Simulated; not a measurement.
**HBrO (triplet): one geometry, many settings at distance Br1–H2 along a hydrogen transfer = 1.520 Å**

What do other methods and options give for HBrO (triplet) at this geometry, and how long do they take?

The runs use an electronic-structure code, Gaussian basis; the settings change from run to run.

4 further runs of the same task are left out: 4 that didn't finish.

## (1) The system

The geometry derives from fragments relaxed apart (PBE0/def2-TZVP) and kept rigid, so it is no stationary point. A hydrogen atom is moved between rigid fragments. No spin-orbit coupling is included. The filled d shell of Br may be among the frozen orbitals whatever the setting's name suggests; the logs give the count.

3 atoms, charge 0, spin multiplicity 3.

Atoms are counted from 1 here; the program's logs count them from 0.

Bond lengths: Br1–H2 1.520 Å.

Coordinates:

```xyz
3
BrHO
Br    0.0000    0.0000   -1.5410
H     0.0000    0.0000   -0.0210
O     0.0000    0.0000    1.5620
```

## (2) BCCD(T) on UHF/cc-pVDZ

Contents of in.yaml:

```yaml
crystal:
  periodic: [false, false, false]
  atoms:
    - {symbol: Br, position_ang: [0.000000, 0.000000, -1.541000]}
    - {symbol: H, position_ang: [0.000000, 0.000000, -0.021000]}
    - {symbol: O, position_ang: [0.000000, 0.000000, 1.562000]}
basis:
  gaussian: {orbitals: cc-pVDZ}
magnetization: {spin_polarized: true, initial_magnetization: 2}
correlation: {method: bccd_t, electrons: valence}
```

The run is started by

```sh
$ dft run in.yaml --threads 1 --pin off --events-out ev --progress --plain --max-ram 2393MiB
```

What it wrote (excerpt; [...] marks lines left out):

```text
Functional definition: HF
  name "HF"
  cite "Fock, Z. Phys. 61, 126 (1930) doi:10.1007/BF01340294"
  parent pbe
[...]
488 factors; integrals over basis functions are off by at most 1.5e-3 eV
[...]
mean field -72048.87578099 eV, -2647.7473484695 hartree, gradient 1.2e-6 eV, S^2 2.008856; 8 other end points of the search recorded, 0 dependent functions left out
determinant -72048.87578099 eV, -2647.7473484695 hartree, with singles and doubles -72056.35244896 eV, -2648.0221109493 hartree
determinant -72048.70161498 eV, -2647.7409479864 hartree, with singles and doubles -72056.24721316 eV, -2648.0182436049 hartree
determinant -72048.87578099 eV, -2647.7473484695 hartree, with singles and doubles -72056.35340672 eV, -2648.0221461465 hartree
determinant -72048.70161498 eV, -2647.7409479864 hartree, with singles and doubles -72056.24856851 eV, -2648.0182934131 hartree
10 core orbitals not correlated: weight in the atoms' cores, before any rotation towards them, 1.000 or more for the frozen orbitals, at most 0.000 for the correlated occupied ones
reference -72048.87578099 eV, -2647.7473484695 hartree; 13, 11 occupied and 23, 25 virtual orbitals, 488 factors
second order -6.71911004 eV of doubles, -0.00000000 eV of singles
cycle   1  -7.47330397 eV  change    4.3e-3 eV  update   2.2e-3
[...]
cycle   6  -7.47259589 eV  change   -1.4e-5 eV  update   2.0e-5
perturbative correction -0.11285396 eV, -0.0041473065 hartree
Total energy: -72056.46123085 eV, -2648.0261086100 hartree
```

Run time: 4.2 s. Hardware: 1 thread of AMD EPYC 9R45, shared host.

From the report: ⟨S²⟩ of the determinant 2.009 (pure triplet: 2.00); correlation -7.5854 eV; largest double amplitude 0.06.

## (3) HF/STO-3G

Changes to in.yaml since step 2:

```diff
@@ -7,4 +7,5 @@
 basis:
-  gaussian: {orbitals: cc-pVDZ}
+  gaussian: {orbitals: STO-3G}
 magnetization: {spin_polarized: true, initial_magnetization: 2}
-correlation: {method: bccd_t, electrons: valence}
+hamiltonian: {xc: hf}
+output: {forces: true, orbitals: {seedname: orbitals}}
```

Same command.

What it wrote (excerpt; [...] marks lines left out):

```text
Functional definition: HF
  name "HF"
  cite "Fock, Z. Phys. 61, 126 (1930) doi:10.1007/BF01340294"
  parent pbe
[...]
252 factors; integrals over basis functions are off by at most 1.8e-5 eV
[...]
mean field -71267.35747691 eV, -2619.0270805264 hartree, gradient 9.5e-6 eV, S^2 2.003370; 2 other end points of the search recorded, 0 dependent functions left out
[...]
reference -71267.35747691 eV, -2619.0270805264 hartree; 23, 21 occupied and 1, 3 virtual orbitals, 252 factors
Total energy: -71267.35747691 eV, -2619.0270805264 hartree
Atom 0 at     0.000000     0.000000    -1.541000 Å, force     0.000000     0.000000     2.077544 eV/Å
Atom 1 at     0.000000     0.000000    -0.021000 Å, force    -0.000000    -0.000000    -2.883669 eV/Å
Atom 2 at     0.000000     0.000000     1.562000 Å, force     0.000000     0.000000     0.806125 eV/Å
Dipole moment:     0.000000    -0.000000     0.633850 e Å
```

It took 0.15 s on 1 thread of AMD EPYC 9R45, shared host.

From the report: ⟨S²⟩ of the determinant 2.003 (pure triplet: 2.00).

## (4) CCSD(T) on ROHF/cc-pVDZ

Contents of in.yaml:

```yaml
crystal:
  periodic: [false, false, false]
  atoms:
    - {symbol: Br, position_ang: [0.000000, 0.000000, -1.541000]}
    - {symbol: H, position_ang: [0.000000, 0.000000, -0.021000]}
    - {symbol: O, position_ang: [0.000000, 0.000000, 1.562000]}
basis:
  gaussian: {orbitals: cc-pVDZ}
magnetization: {spin_polarized: false, initial_magnetization: 2}
correlation: {method: ccsd_t, electrons: outside_noble_gas}
accuracy: high
```

The command is unchanged.

What it wrote (excerpt; [...] marks lines left out):

```text
Functional definition: HF
  name "HF"
  cite "Fock, Z. Phys. 61, 126 (1930) doi:10.1007/BF01340294"
  parent pbe
[...]
811 factors; integrals over basis functions are off by at most 5.5e-9 eV
[...]
mean field -72048.72225610 eV, -2647.7417065336 hartree, gradient 2.6e-8 eV, S^2 2.000000; 9 other end points of the search recorded, 0 dependent functions left out
[...]
determinant -72048.72225610 eV, -2647.7417065336 hartree, with singles and doubles -72056.02576155 eV, -2648.0101054084 hartree
determinant -72048.53429104 eV, -2647.7347989452 hartree, with singles and doubles -72055.92172123 eV, -2648.0062819974 hartree
determinant -72048.72225610 eV, -2647.7417065336 hartree, with singles and doubles -72056.02692482 eV, -2648.0101481578 hartree
determinant -72048.53429104 eV, -2647.7347989452 hartree, with singles and doubles -72055.92319976 eV, -2648.0063363321 hartree
[...]
15 core orbitals not correlated: weight in the atoms' cores, before any rotation towards them, 1.000 or more for the frozen orbitals, at most 0.000 for the correlated occupied ones
reference -72048.72225610 eV, -2647.7417065336 hartree; 8, 6 occupied and 23, 25 virtual orbitals, 811 factors
second order -6.38907012 eV of doubles, -0.10460121 eV of singles
cycle   1  -7.30467143 eV  change   -2.7e-6 eV  update   2.5e-6
[...]
cycle  15  -7.30467019 eV  change   7.7e-10 eV  update  9.5e-10
perturbative correction -0.09832757 eV, -0.0036134717 hartree
Total energy: -72056.12525386 eV, -2648.0137616833 hartree
```

Run time: 4 s. Hardware: 1 thread of AMD EPYC 9R45, shared host.

From the report: correlation -7.4030 eV; T1 0.014; largest double amplitude 0.06.

## (5) All runs side by side

Where basis and cores are those of an earlier UCCSDT(Q)/cc-pVDZ run (-72056.1493 eV), and the state is the same kind, the miss against it is given.

```tsv
level	correlated	functions	energy (eV)	from UCCSDT(Q) (meV)	time
BCCD(T) on UHF/cc-pVDZ	valence	46	-72056.4612		4.2 s
HF/STO-3G		24	-71267.3575		0.15 s
CCSD(T) on ROHF/cc-pVDZ	outside noble gas	46	-72056.1253	24.0	4 s
```

## (6) Outcome

| quantity | value |
| --- | --- |
| runs | 3 |
| quickest | HF/STO-3G, 0.15 s |
| slowest | BCCD(T) on UHF/cc-pVDZ, 4.2 s |

What this shows: Total energies in different bases, with other cores or another treatment of relativity can't be set against each other. BCCD(T) on UHF/cc-pVDZ took 28 times as long as HF/STO-3G; the jobs differ in more than the method.
